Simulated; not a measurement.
# CoGe: a trial structure relaxed, part 3 of 3

Aim: relax CoGe from this start, structure listed in a database for this formula (C2/m, No. 12), and see where it ends.

DFT PBE, scalar-relativistic, plane waves, PAW. Earlier steps stand in the parts before.

## Step 4: Relaxing cell and atoms

input.yaml reads:

```yaml
crystal:
  lattice:
    - [5.8809149194, -1.8764507891, 0.0]
    - [5.8809149194, 1.8764507891, 0.0]
    - [-0.8080397803, 0.0, 4.852733113]
  atoms:
    - { symbol: Co, position: [0.0, 0.0, 0.0] }
    - { symbol: Co, position: [0.0, 0.0, 0.5] }
    - { symbol: Co, position: [0.8041793702, 0.8041793702, 0.6751881401] }
    - { symbol: Co, position: [0.1958206298, 0.1958206298, 0.3248118599] }
    - { symbol: Ge, position: [0.8170238893, 0.8170238893, 0.182479814] }
    - { symbol: Ge, position: [0.1829761107, 0.1829761107, 0.817520186] }
    - { symbol: Ge, position: [0.570142089, 0.570142089, 0.2817515882] }
    - { symbol: Ge, position: [0.429857911, 0.429857911, 0.7182484118] }
basis:
  ecutwfc: 420
kpoints:
  mp_grid: { grid: [10, 10, 8] }
hamiltonian:
  xc: pbe
scf:
  occupations: { method: gaussian, width: 0.1 }
output:
  forces: true
  stress: true
  eigenvalues: true
relax:
  adjacent_minimum: "off"
  f_tol: 0.01
  max_steps: 80
  cell: { stress_tol: 0.05 }
```

The run is started by

```bash
dft run input.yaml --threads 4 --pin off --max-ram 10240MiB --backend cpu --events-out ev --progress --plain --runs-dir out
```

The log of the run:

```text
Warning: RAYON_NUM_THREADS=4 ignored (pool sized by the plan → 4); use --threads N
Engine: dft, aarch64-unknown-linux-gnu
Pseudopotentials: kind: paw
Pseudopotential: Co, paw, valence charge 17, recommended cutoff 420 eV (normal), Co.paw
Pseudopotential: Ge, paw, valence charge 14, recommended cutoff 420 eV (normal), Ge.paw
Functional definition: PBE
  parameter kappa = 0.804
  parameter beta = 0.06672455060314922
  exchange = pbe_x(kappa = kappa, mu = beta*pi^2/3)
  correlation = pbe_c(beta = beta)
Crystal: 8 atoms, lattice volume = 107.102 Å³
Basis set: ecut = 420 eV, 2111 PW (Γ), exchange–correlation on 90×90×72 points (8 copies of the dense FFT grid, shifted against one another)
Bands: 75, of which v1, the nominal top of the filled ones, is band 62 counted from 1 (61 counted from 0)
Symmetry: 4 space group operations
Space group: C2/m (ITA 12), of the structure as read, at distance tolerance 4.7e-5 Å
k-points: 227 of 800
Non-local potential: Co, projectors of the file, l = 0: 3, l = 1: 2, l = 2: 3, l = 3: 1
Non-local potential: Ge, projectors of the file, l = 0: 2, l = 1: 2, l = 2: 3, l = 3: 1
PAW form: soft (Blöchl's): semilocal exchange-correlation on the pseudo side does not see the compensation charge
PAW one-centre angular grid: Co, 590 points (default); XC on 64 Gauss nodes
PAW one-centre angular grid: Ge, 590 points (default); XC on 64 Gauss nodes
Initial density: superposition of atomic densities (neutral atoms: chi_scale 0, normalization atom), corrected by the library's trained network
Initial wavefunctions: pseudopotential atomic-orbital guess
Functional: x = pbe(κ = 0.804, μ = 0.2195149727645171), c = pbe(β = 0.06672455060314922)
SCF iter   1: F=—  HF=-37686.187124 eV  |F-HF|=—  |Δ(HF+E_count)|=         —  Δρ=1.01e-2  dr2=1.01e-1  ethr=1.77e-3  ⟨swp⟩=5.2  Hψ=56038  notcnv=0  defer=389
preconditioner: auto → Kerker (q_TF=auto, 2.796 Å⁻¹)  [metal: Δε(μ)=0.002 eV  Ē_g=16.270 eV  σ=0.100 eV  W_gap=0.01  n_scr=42 (ndim 8)  ℏωp=34.4 eV  f_vac=0.006  D(μ)=4.24/eV (n_scr^D=36)]
SCF iter   2: F=—  HF=-37686.183856 eV  |F-HF|=—  |Δ(HF+E_count)|=   3.27e-3  Δρ=4.46e-3  dr2=2.39e-2  ethr=8.16e-5  ⟨swp⟩=1.2  Hψ=19823  notcnv=0  defer=397
SCF iter   3: F=—  HF=-37686.182781 eV  |F-HF|=—  |Δ(HF+E_count)|=   1.07e-3  Δρ=8.27e-4  dr2=1.31e-3  ethr=1.93e-5  ⟨swp⟩=1.0  Hψ=15641  notcnv=0  defer=397
SCF iter   4: F=—  HF=-37686.182701 eV  |F-HF|=—  |Δ(HF+E_count)|=   8.05e-5  Δρ=2.90e-4  dr2=9.25e-5  ethr=1.06e-6  ⟨swp⟩=2.7  Hψ=24854  notcnv=0  defer=397
SCF iter   5: F=—  HF=-37686.182740 eV  |F-HF|=—  |Δ(HF+E_count)|=   3.90e-5  Δρ=1.36e-4  dr2=1.82e-5  ethr=7.46e-8  ⟨swp⟩=2.0  Hψ=25554  notcnv=0  defer=397
SCF iter   6: F=—  HF=-37686.182732 eV  |F-HF|=—  |Δ(HF+E_count)|=   7.59e-6  Δρ=6.00e-5  dr2=3.52e-6  ethr=1.47e-8  ⟨swp⟩=2.0  Hψ=25012  notcnv=0  defer=397
SCF iter   7: F=—  HF=-37686.182732 eV  |F-HF|=—  |Δ(HF+E_count)|=   1.15e-7  Δρ=3.36e-5  dr2=1.34e-6  ethr=2.84e-9  ⟨swp⟩=2.0  Hψ=24948  notcnv=0  defer=397
SCF iter   8: F=—  HF=-37686.182732 eV  |F-HF|=—  |Δ(HF+E_count)|=   1.17e-7  Δρ=1.79e-5  dr2=2.92e-7  ethr=1.08e-9  ⟨swp⟩=2.0  Hψ=26042  notcnv=0  defer=397
SCF iter   9: F=-37686.182732 eV  HF=-37686.182732 eV  |F-HF|=2.37e-8  |Δ(HF+E_count)|=   1.33e-8  Δρ=5.16e-6  dr2=3.82e-8  ethr=8.06e-11  ⟨swp⟩=8.7  Hψ=61011  notcnv=0
SCF 1 converged in 9 iterations: F = -37686.182732 eV  dr2 = 3.82e-8
relax step   1: F+E_penalty+E_count = -37686.18273225 eV  Δ(F+E_penalty+E_count) = +0.000e0 eV  max|allowed force component| = 9.422e-2 eV/Å  Δτ_max = 0.0000 Å  P = +0.073 GPa  Ω = 107.102 Å³  (9 SCF iters, dr2 threshold 1.00e-7 eV, accepted)
Crystal: 8 atoms, lattice volume = 107.085 Å³
Basis set: ecut = 420 eV, 2101 PW (Γ), exchange–correlation on 90×90×72 points (8 copies of the dense FFT grid, shifted against one another)
Initial density: handed on by an earlier stage of this run
Initial wavefunctions: those handed on with the density
iter 1 solved again at ethr=2.86e-7 eV; its pass at ethr=3.10e-3 eV (dr2=3.55e-4 eV) is discarded
SCF iter   1: F=—  HF=-37686.184865 eV  |F-HF|=—  |Δ(HF+E_count)|=         —  Δρ=7.25e-4  dr2=3.62e-4  ethr=2.86e-7  ⟨swp⟩=2.1  Hψ=68679  notcnv=0
preconditioner: auto → Kerker (q_TF=auto, 2.796 Å⁻¹)  [metal: Δε(μ)=0.001 eV  Ē_g=16.274 eV  σ=0.100 eV  W_gap=0.01  n_scr=42 (ndim 8)  ℏωp=34.4 eV  f_vac=0.005  D(μ)=4.31/eV (n_scr^D=36)]
SCF iter   2: F=—  HF=-37686.184856 eV  |F-HF|=—  |Δ(HF+E_count)|=   8.82e-6  Δρ=3.68e-4  dr2=1.14e-4  ethr=2.86e-7  ⟨swp⟩=1.0  Hψ=17025  notcnv=0
SCF iter   3: F=—  HF=-37686.184839 eV  |F-HF|=—  |Δ(HF+E_count)|=   1.65e-5  Δρ=6.58e-5  dr2=6.75e-6  ethr=9.18e-8  ⟨swp⟩=1.5  Hψ=17466  notcnv=0
SCF iter   4: F=—  HF=-37686.184838 eV  |F-HF|=—  |Δ(HF+E_count)|=   1.29e-6  Δρ=3.52e-5  dr2=1.27e-6  ethr=5.45e-9  ⟨swp⟩=2.2  Hψ=22435  notcnv=0
iter 5 did not close the SCF: its close was put off for the readings that it lacked (scf_convergence_deferred on its scf_iter line)
SCF iter   5: F=-37686.184838 eV  HF=-37686.184838 eV  |F-HF|=5.44e-8  |Δ(HF+E_count)|=   8.24e-8  Δρ=7.42e-6  dr2=6.67e-8  ethr=1.02e-9  ⟨swp⟩=2.5  Hψ=24362  notcnv=0
SCF iter   6: F=-37686.184838 eV  HF=-37686.184838 eV  |F-HF|=1.97e-8  |Δ(HF+E_count)|=   9.91e-9  Δρ=3.84e-6  dr2=1.58e-8  ethr=5.38e-11  ⟨swp⟩=2.0  Hψ=51628  notcnv=0
SCF 2 converged in 6 iterations: F = -37686.184838 eV  dr2 = 1.58e-8
relax step   2: F+E_penalty+E_count = -37686.18483807 eV  Δ(F+E_penalty+E_count) = -2.106e-3 eV  max|allowed force component| = 5.335e-2 eV/Å  Δτ_max = 0.0072 Å  P = +0.051 GPa  Ω = 107.085 Å³  energy of the carried Pulay correction = +9.227e-6 eV  (6 SCF iters, dr2 threshold 5.55e-7 eV, accepted)
Crystal: 8 atoms, lattice volume = 107.096 Å³
Basis set: ecut = 420 eV, 2105 PW (Γ), exchange–correlation on 90×90×72 points (8 copies of the dense FFT grid, shifted against one another)
iter 1 solved again at ethr=2.12e-7 eV; its pass at ethr=3.10e-3 eV (dr2=2.62e-4 eV) is discarded
SCF iter   1: F=—  HF=-37686.185592 eV  |F-HF|=—  |Δ(HF+E_count)|=         —  Δρ=6.13e-4  dr2=2.58e-4  ethr=2.12e-7  ⟨swp⟩=2.0  Hψ=68280  notcnv=0
preconditioner: auto → Kerker (q_TF=auto, 2.796 Å⁻¹)  [metal: Δε(μ)=0.001 eV  Ē_g=16.273 eV  σ=0.100 eV  W_gap=0.01  n_scr=42 (ndim 8)  ℏωp=34.4 eV  f_vac=0.005  D(μ)=4.31/eV (n_scr^D=36)]
SCF iter   2: F=—  HF=-37686.185589 eV  |F-HF|=—  |Δ(HF+E_count)|=   2.10e-6  Δρ=3.38e-4  dr2=1.05e-4  ethr=2.08e-7  ⟨swp⟩=1.0  Hψ=17025  notcnv=0
SCF iter   3: F=—  HF=-37686.185575 eV  |F-HF|=—  |Δ(HF+E_count)|=   1.49e-5  Δρ=5.53e-5  dr2=6.04e-6  ethr=8.49e-8  ⟨swp⟩=2.0  Hψ=21560  notcnv=0
SCF iter   4: F=—  HF=-37686.185573 eV  |F-HF|=—  |Δ(HF+E_count)|=   1.42e-6  Δρ=3.09e-5  dr2=1.14e-6  ethr=4.87e-9  ⟨swp⟩=2.0  Hψ=21974  notcnv=0
iter 5 did not close the SCF: its close was put off for the readings that it lacked (scf_convergence_deferred on its scf_iter line)
SCF iter   5: F=-37686.185573 eV  HF=-37686.185573 eV  |F-HF|=1.77e-7  |Δ(HF+E_count)|=   7.89e-8  Δρ=8.68e-6  dr2=1.46e-7  ethr=9.18e-10  ⟨swp⟩=2.0  Hψ=21585  notcnv=0
SCF iter   6: F=-37686.185573 eV  HF=-37686.185573 eV  |F-HF|=3.21e-8  |Δ(HF+E_count)|=   3.24e-8  Δρ=4.69e-6  dr2=1.76e-8  ethr=1.18e-10  ⟨swp⟩=2.5  Hψ=59126  notcnv=0
SCF 3 converged in 6 iterations: F = -37686.185573 eV  dr2 = 1.76e-8
relax step   3: F+E_penalty+E_count = -37686.18557302 eV  Δ(F+E_penalty+E_count) = -7.350e-4 eV  max|allowed force component| = 5.709e-3 eV/Å  Δτ_max = 0.0077 Å  P = +0.003 GPa  Ω = 107.096 Å³  energy of the carried Pulay correction = +3.156e-6 eV  (6 SCF iters, dr2 threshold 1.78e-7 eV, accepted)
Initial wavefunctions: pseudopotential atomic-orbital guess (no wavefunctions were taken with the density)
iter 1 solved again at ethr=1.64e-7 eV; its pass at ethr=3.10e-3 eV (dr2=2.04e-4 eV) is discarded
SCF iter   1: F=—  HF=-37686.185106 eV  |F-HF|=—  |Δ(HF+E_count)|=         —  Δρ=3.10e-4  dr2=2.15e-6  ethr=1.64e-7  ⟨swp⟩=3.1  Hψ=94011  notcnv=0
preconditioner: auto → Kerker (q_TF=auto, 2.796 Å⁻¹)  [metal: Δε(μ)=0.002 eV  Ē_g=16.274 eV  σ=0.100 eV  W_gap=0.01  n_scr=42 (ndim 8)  ℏωp=34.4 eV  f_vac=0.005  D(μ)=4.31/eV (n_scr^D=36)]
SCF iter   2: F=—  HF=-37686.185455 eV  |F-HF|=—  |Δ(HF+E_count)|=   3.49e-4  Δρ=1.58e-4  dr2=5.63e-7  ethr=1.74e-9  ⟨swp⟩=2.1  Hψ=24567  notcnv=0
SCF iter   3: F=—  HF=-37686.185563 eV  |F-HF|=—  |Δ(HF+E_count)|=   1.08e-4  Δρ=5.36e-6  dr2=9.67e-9  ethr=4.54e-10  ⟨swp⟩=1.0  Hψ=17025  notcnv=0
SCF iter   4: F=—  HF=-37686.185563 eV  |F-HF|=—  |Δ(HF+E_count)|=   5.13e-8  Δρ=9.33e-7  dr2=1.62e-9  ethr=7.80e-12  ⟨swp⟩=2.0  Hψ=28127  notcnv=0
SCF iter   5: F=—  HF=-37686.185563 eV  |F-HF|=—  |Δ(HF+E_count)|=  2.91e-11  Δρ=6.21e-7  dr2=6.72e-10  ethr=1.30e-12  ⟨swp⟩=2.0  Hψ=20905  notcnv=0
SCF iter   6: F=-37686.185563 eV  HF=-37686.185563 eV  |F-HF|=5.09e-11  |Δ(HF+E_count)|=  5.82e-11  Δρ=2.44e-7  dr2=7.52e-11  ethr=1.00e-12  ⟨swp⟩=3.0  Hψ=59518  notcnv=0
SCF 4 converged in 6 iterations: F = -37686.185563 eV  dr2 = 7.52e-11
relax step   4: F+E_penalty+E_count = -37686.18556320 eV  Δ(F+E_penalty+E_count) = +9.818e-6 eV  max|allowed force component| = 5.696e-3 eV/Å  Δτ_max = 0.0000 Å  P = +0.003 GPa  Ω = 107.096 Å³  stress off target by 3.71e-2 GPa  SCF on the basis re-selected at this cell (its energy is not comparable with the rows above)  (6 SCF iters)
basis re-selected at this cell: Δ(F+E_penalty+E_count) = +9.818e-6 eV, ΔP = +0.000 GPa vs the last step (what re-selecting the basis moved, of the pressure what is left beyond the Pulay correction that the steps carried, after the strain that the cell walked since its last selection, with what the two solves' SCF thresholds leave and, on support functions, any second-order correction that the steps lacked; it is no measure of the basis error at this ecutwfc). This SCF's stress stands 3.71e-2 GPa from its target on what of the cell is left free (relax.cell.stress_tol is 5.00e-2 GPa) and its largest allowed force component is 5.70e-3 eV/Å (relax.f_tol is 1.00e-2 eV/Å): within both
SCF converged after 6 iterations
Free energy (F): -37686.185563 eV
Harris-Foulkes:  -37686.185563 eV  (|F-HF|=5.09e-11)
Internal energy: -37686.164018 eV  (E = F + TS)
E sigma→0 (E₀):  -37686.174790 eV
Entropy (-TS):   -0.021546 eV (-2.693 meV/atom)
Fermi energy:    15.380420 eV
--- Per-component energies (eV) ---
  E_band       = -1387.695973
  E_kinetic    = 2275.104953
  E_local      = -21305.243676  (includes V_loc(G=0)·N_el)
  E_nonlocal   = 3505.149666
  E_hartree    = 9225.055008
  E_xc         = -942.194426
  E_vxc        = -1084.956578  (∫ρ·V_xc dr)
  E_paw        = -14152.191062  (= ΣΔE_a)
  E_vpaw       = -3227.862856  (= ΣTr[D̂ρ^β])
  E_aug_tail   = 0.001682  (compensation charges beyond the density's cutoff)
  E_ewald      = -16291.846163
  E_smearing   = -0.021546  (= −TS)
  E_closure    = -0.000000  (closes the sum)
  Σ components = -37686.185563   (vs F -37686.185563, Δ=0.00e0)
--- Forces (eV/Å), atoms counted from 1 ---
  atom   1  Co     0.00000000     0.00000000     0.00000000
  atom   2  Co    -0.00000000     0.00000000     0.00000000
  atom   3  Co    -0.00337131    -0.00000000     0.00021708
  atom   4  Co     0.00337131     0.00000000    -0.00021708
  atom   5  Ge    -0.00569626     0.00000000     0.00226034
  atom   6  Ge     0.00569626    -0.00000000    -0.00226034
  atom   7  Ge    -0.00329153    -0.00000000    -0.00283579
  atom   8  Ge     0.00329153     0.00000000     0.00283579
  max |Σ_I F_I| component: 4.34e-19 eV/Å
--- Stress (GPa, compression-positive) ---
        0.031557      -0.000000       0.014094
       -0.000000      -0.023736      -0.000000
        0.014094      -0.000000       0.001122
  P = ⅓ Tr σ = 0.0030 GPa (0.030 kbar)
--- Band table (eV; the first three rows and the last of 227) ---
  k-point 0: bands = ["-79.2743", "-79.2241", "-79.1450", "-79.1395", "-42.7434", "-42.6146", "-42.5744", "-42.5389", "-42.5259", "-42.5175", "-42.5118", "-42.4604", "-42.4512", "-42.4317", "-42.4210", "-42.3963", "-9.1413", "-9.1155", "-9.1079", "-9.1014", "-9.0973", "-9.0718", "-9.0696", "-9.0534", "-9.0524", "-9.0492", "-9.0450", "-9.0449", "-9.0408", "-9.0282", "-9.0223", "-9.0161", "-9.0083", "-9.0013", "-8.9990", "-8.9846", "2.7199", "6.2902", "6.8702", "7.6250", "9.8662", "10.4936", "11.4094", "11.6711", "12.0248", "12.3837", "12.5298", "12.7505", "12.9991", "13.0182", "13.0869", "13.4209", "13.8140", "14.2380", "14.2542", "14.4286", "14.4763", "14.5725", "14.9299", "14.9386", "15.2295", "15.9731", "16.3199", "16.3241", "16.8748", "17.0517", "17.7740", "19.4698", "19.6793", "19.8919", "20.9391", "21.0489", "21.3842", "22.0054", "22.7008"]
  k-point 1: bands = ["-79.2740", "-79.2245", "-79.1450", "-79.1394", "-42.7369", "-42.6161", "-42.5752", "-42.5381", "-42.5257", "-42.5183", "-42.5134", "-42.4637", "-42.4512", "-42.4307", "-42.4210", "-42.3971", "-9.1418", "-9.1131", "-9.1077", "-9.1053", "-9.0961", "-9.0729", "-9.0680", "-9.0540", "-9.0533", "-9.0498", "-9.0462", "-9.0422", "-9.0388", "-9.0277", "-9.0218", "-9.0163", "-9.0092", "-9.0010", "-8.9990", "-8.9843", "2.8170", "6.2628", "6.7618", "7.4340", "10.1839", "10.2858", "11.4485", "11.5587", "12.1597", "12.3340", "12.5182", "12.7656", "13.0129", "13.0323", "13.1405", "13.4010", "13.7477", "14.1625", "14.2880", "14.2930", "14.5122", "14.7526", "14.8605", "15.0883", "15.1519", "16.0179", "16.3101", "16.5533", "16.5571", "17.2164", "18.2497", "19.2764", "19.6640", "19.9839", "20.8344", "20.8844", "20.9212", "21.8898", "22.5029"]
  k-point 2: bands = ["-79.2731", "-79.2254", "-79.1451", "-79.1394", "-42.7186", "-42.6218", "-42.5771", "-42.5358", "-42.5254", "-42.5206", "-42.5180", "-42.4710", "-42.4511", "-42.4279", "-42.4211", "-42.3993", "-9.1417", "-9.1151", "-9.1071", "-9.1061", "-9.0942", "-9.0755", "-9.0650", "-9.0579", "-9.0532", "-9.0505", "-9.0476", "-9.0360", "-9.0357", "-9.0264", "-9.0208", "-9.0168", "-9.0114", "-9.0002", "-8.9991", "-8.9837", "3.1059", "5.8504", "6.5120", "7.5736", "9.7537", "10.5806", "11.4312", "11.5593", "12.2192", "12.2937", "12.6558", "12.8476", "12.9452", "13.0601", "13.2358", "13.3507", "13.7157", "13.9715", "14.2376", "14.3785", "14.4926", "14.8075", "14.8499", "14.9485", "15.3468", "16.0818", "16.4538", "16.5080", "16.9719", "17.7342", "18.6965", "19.0976", "19.1859", "20.0060", "20.1124", "20.5879", "21.1593", "21.6503", "22.6546"]
  k-point 226: bands = ["-79.2717", "-79.2268", "-79.1452", "-79.1393", "-42.6751", "-42.6459", "-42.5791", "-42.5296", "-42.5280", "-42.5269", "-42.5242", "-42.4832", "-42.4509", "-42.4252", "-42.4212", "-42.3991", "-9.1353", "-9.1312", "-9.1098", "-9.0945", "-9.0858", "-9.0833", "-9.0715", "-9.0583", "-9.0545", "-9.0505", "-9.0395", "-9.0354", "-9.0298", "-9.0260", "-9.0203", "-9.0186", "-9.0094", "-9.0012", "-8.9996", "-8.9829", "4.8217", "4.9082", "5.1190", "6.4043", "11.0408", "11.3808", "11.8695", "12.0117", "12.0924", "12.2758", "12.5185", "12.6876", "12.9722", "13.2326", "13.2836", "13.3855", "13.3921", "14.1737", "14.2607", "14.3403", "14.3946", "14.5041", "14.6609", "14.9980", "15.7331", "16.3104", "16.5714", "16.7020", "17.1236", "17.9870", "18.7258", "18.8599", "19.6133", "19.6435", "19.8003", "20.8411", "21.1679", "21.8080", "21.9280"]
--- Relaxed structure (3 steps of the walk, 3 accepted, 1 SCFs on fresh bases) ---
  F+E_penalty+E_count = -37686.18556320 eV   max|allowed force component| = 5.696e-3 eV/Å   (the final SCF, on the basis selected at the relaxed cell)
  cell:  # Å, volume = 107.0964 Å³
    - [5.858353153885869, -1.87956434644713, 0.004982649056509621]
    - [5.858353153885869, 1.87956434644713, 0.004982649056509621]
    - [-0.8008282714280899, 3.120877082637941e-34, 4.862409018173148]
  atoms:
    - { symbol: Co, position: [-1.5349057605651276e-21, -1.5349057605651236e-21, -2.2342093563337155e-20] }
    - { symbol: Co, position: [0.0, 0.0, 0.49999999999999994] }
    - { symbol: Co, position: [0.8039348560998634, 0.8039348560998634, 0.6742249238577908] }
    - { symbol: Co, position: [0.19606514390013646, 0.19606514390013646, 0.32577507614220924] }
    - { symbol: Ge, position: [0.8167968227801743, 0.8167968227801743, 0.18230102653370106] }
    - { symbol: Ge, position: [0.1832031772198255, 0.1832031772198255, 0.8176989734662988] }
    - { symbol: Ge, position: [0.5689219223859412, 0.5689219223859412, 0.2802953333797061] }
    - { symbol: Ge, position: [0.43107807761405836, 0.43107807761405836, 0.7197046666202938] }
```

It took 2.1 min on 4 threads of Arm Neoverse V1, shared host; peak memory 1.5 GiB.

Step by step:

```csv
step,energy from step 1 (eV/cell),largest force component (eV/Å),pressure (GPa),volume (Å³)
1,0.0000,0.0942,0.07,107.10
2,-0.0021,0.0533,0.05,107.09
3,-0.0028,0.0057,0.00,107.10
4,-0.0028,0.0057,0.00,107.10
```

Step 1 is the start. Step 4 repeats the geometry before it on a plane-wave basis chosen anew for that cell, so its energy need not be comparable with the rows above.

Lengths and angles in the start's conventional setting:

|  | before | after | change |
| --- | --- | --- | --- |
| a (Å) | 11.762 | 11.717 | -0.4 % |
| b (Å) | 3.753 | 3.759 | +0.2 % |
| c (Å) | 4.920 | 4.928 | +0.2 % |
| β (°) | 99.45 | 99.30 | -0.2 % |
| volume (Å³/atom) | 13.39 | 13.39 | 0.0 % |
| shortest distance (Å) | 2.376 | 2.375 | -0.1 % |
| space group (0.01 Å) | C2/m | C2/m | same |

The run keeps the 4 symmetry operations of the start, so it could not have lowered the symmetry.

## Step 5: Variant: hubbard.sites [{species: Co, l: d, u_eff: 1.0}], hubbard.double_counting amf

input.yaml reads:

```yaml
crystal:
  lattice:
    - [5.8583531539, -1.8795643464, 0.0049826491]
    - [5.8583531539, 1.8795643464, 0.0049826491]
    - [-0.8008282714, 0.0, 4.8624090182]
  atoms:
    - { symbol: Co, position: [0.0, 0.0, 0.0] }
    - { symbol: Co, position: [0.0, 0.0, 0.5] }
    - { symbol: Co, position: [0.8039348561, 0.8039348561, 0.6742249239] }
    - { symbol: Co, position: [0.1960651439, 0.1960651439, 0.3257750761] }
    - { symbol: Ge, position: [0.8167968228, 0.8167968228, 0.1823010265] }
    - { symbol: Ge, position: [0.1832031772, 0.1832031772, 0.8176989735] }
    - { symbol: Ge, position: [0.5689219224, 0.5689219224, 0.2802953334] }
    - { symbol: Ge, position: [0.4310780776, 0.4310780776, 0.7197046666] }
basis:
  ecutwfc: 420
kpoints:
  mp_grid: { grid: [10, 10, 8] }
hamiltonian:
  xc: pbe
  hubbard: { sites: [{ species: Co, l: d, u_eff: 1.0 }], double_counting: amf }
scf:
  occupations: { method: gaussian, width: 0.1 }
output:
  forces: true
  eigenvalues: true
  stress: true
```

The run is started by

```bash
dft run input.yaml --threads 4 --pin off --max-ram 10240MiB --backend cpu --events-out ev --progress --plain --runs-dir out
```

The log of the run, cut to the lines that bear on the results:

```text
Warning: RAYON_NUM_THREADS=4 ignored (pool sized by the plan → 4); use --threads N
Co: projections on atomic orbitals take those of the free atom [Ne] 3s2 3p6 3d7 4s2, of charge +0.00 (hamiltonian.pseudopotentials.projection_atoms); the dataset's partial waves leave at most 1.4e-6 of an orbital's norm unspanned inside its sphere
[...]
  atom   5  Ge    -0.00438355     0.00000000     0.00573566
  atom   6  Ge     0.00438355    -0.00000000    -0.00573566
  atom   7  Ge    -0.00089599    -0.00000000    -0.00470468
  atom   8  Ge     0.00089599     0.00000000     0.00470468
[...]
--- Stress (GPa, compression-positive) ---
        0.109939      -0.000000       0.083731
       -0.000000      -0.122349       0.000000
        0.083732       0.000000       0.162314
  P = ⅓ Tr σ = 0.0500 GPa (0.500 kbar)
--- Band table (eV; the first three rows and the last of 227) ---
[...]
Occupation matrices written to <dir>
```

Wall time 60 s (4 threads of Arm Neoverse V1, shared host); peak memory 2.5 GiB.

```tsv
run	ending	energy change	pressure (GPa)	gap (eV)	force (eV/Å)	cycles	time
step 4	converged	0	0.0	0.00	0.01	-	2.1 min
variant	converged	-7.0 meV/atom (U changed: no physical gain or loss)	0.0	0.00	0.02	18	60 s
```

Changing the Hubbard U moves the energy by -7.0 meV/atom. The U term adds an energy of its own, so the shift says nothing about which run is better.

## Step 6: Results

The summary covers parts 1 to 3. Changes of volume or cell count from the first structure of part 1.

Formation energies count from the elements, computed with the same settings in runs not shown here.

| quantity | value |
| --- | --- |
| cell (conventional) | a = 11.717 Å, b = 3.759 Å, c = 4.928 Å, α = 90.00°, β = 99.30°, γ = 90.00° |
| space group | C2/m (No. 12) |
| volume | 13.39 Å³/atom |
| gap on the mesh | none (metal) |
| formation energy from the elements | -0.205 eV/atom |

What this shows: The space group stayed C2/m, and from the first guess the volume went from 12.95 to 13.39 Å³/atom. With -0.21 eV/atom it lies under the elements, which doesn't yet make it stable against other compounds of them. A spin-polarised run here lost its starting moments, which speaks against magnetism, though one start doesn't rule it out.
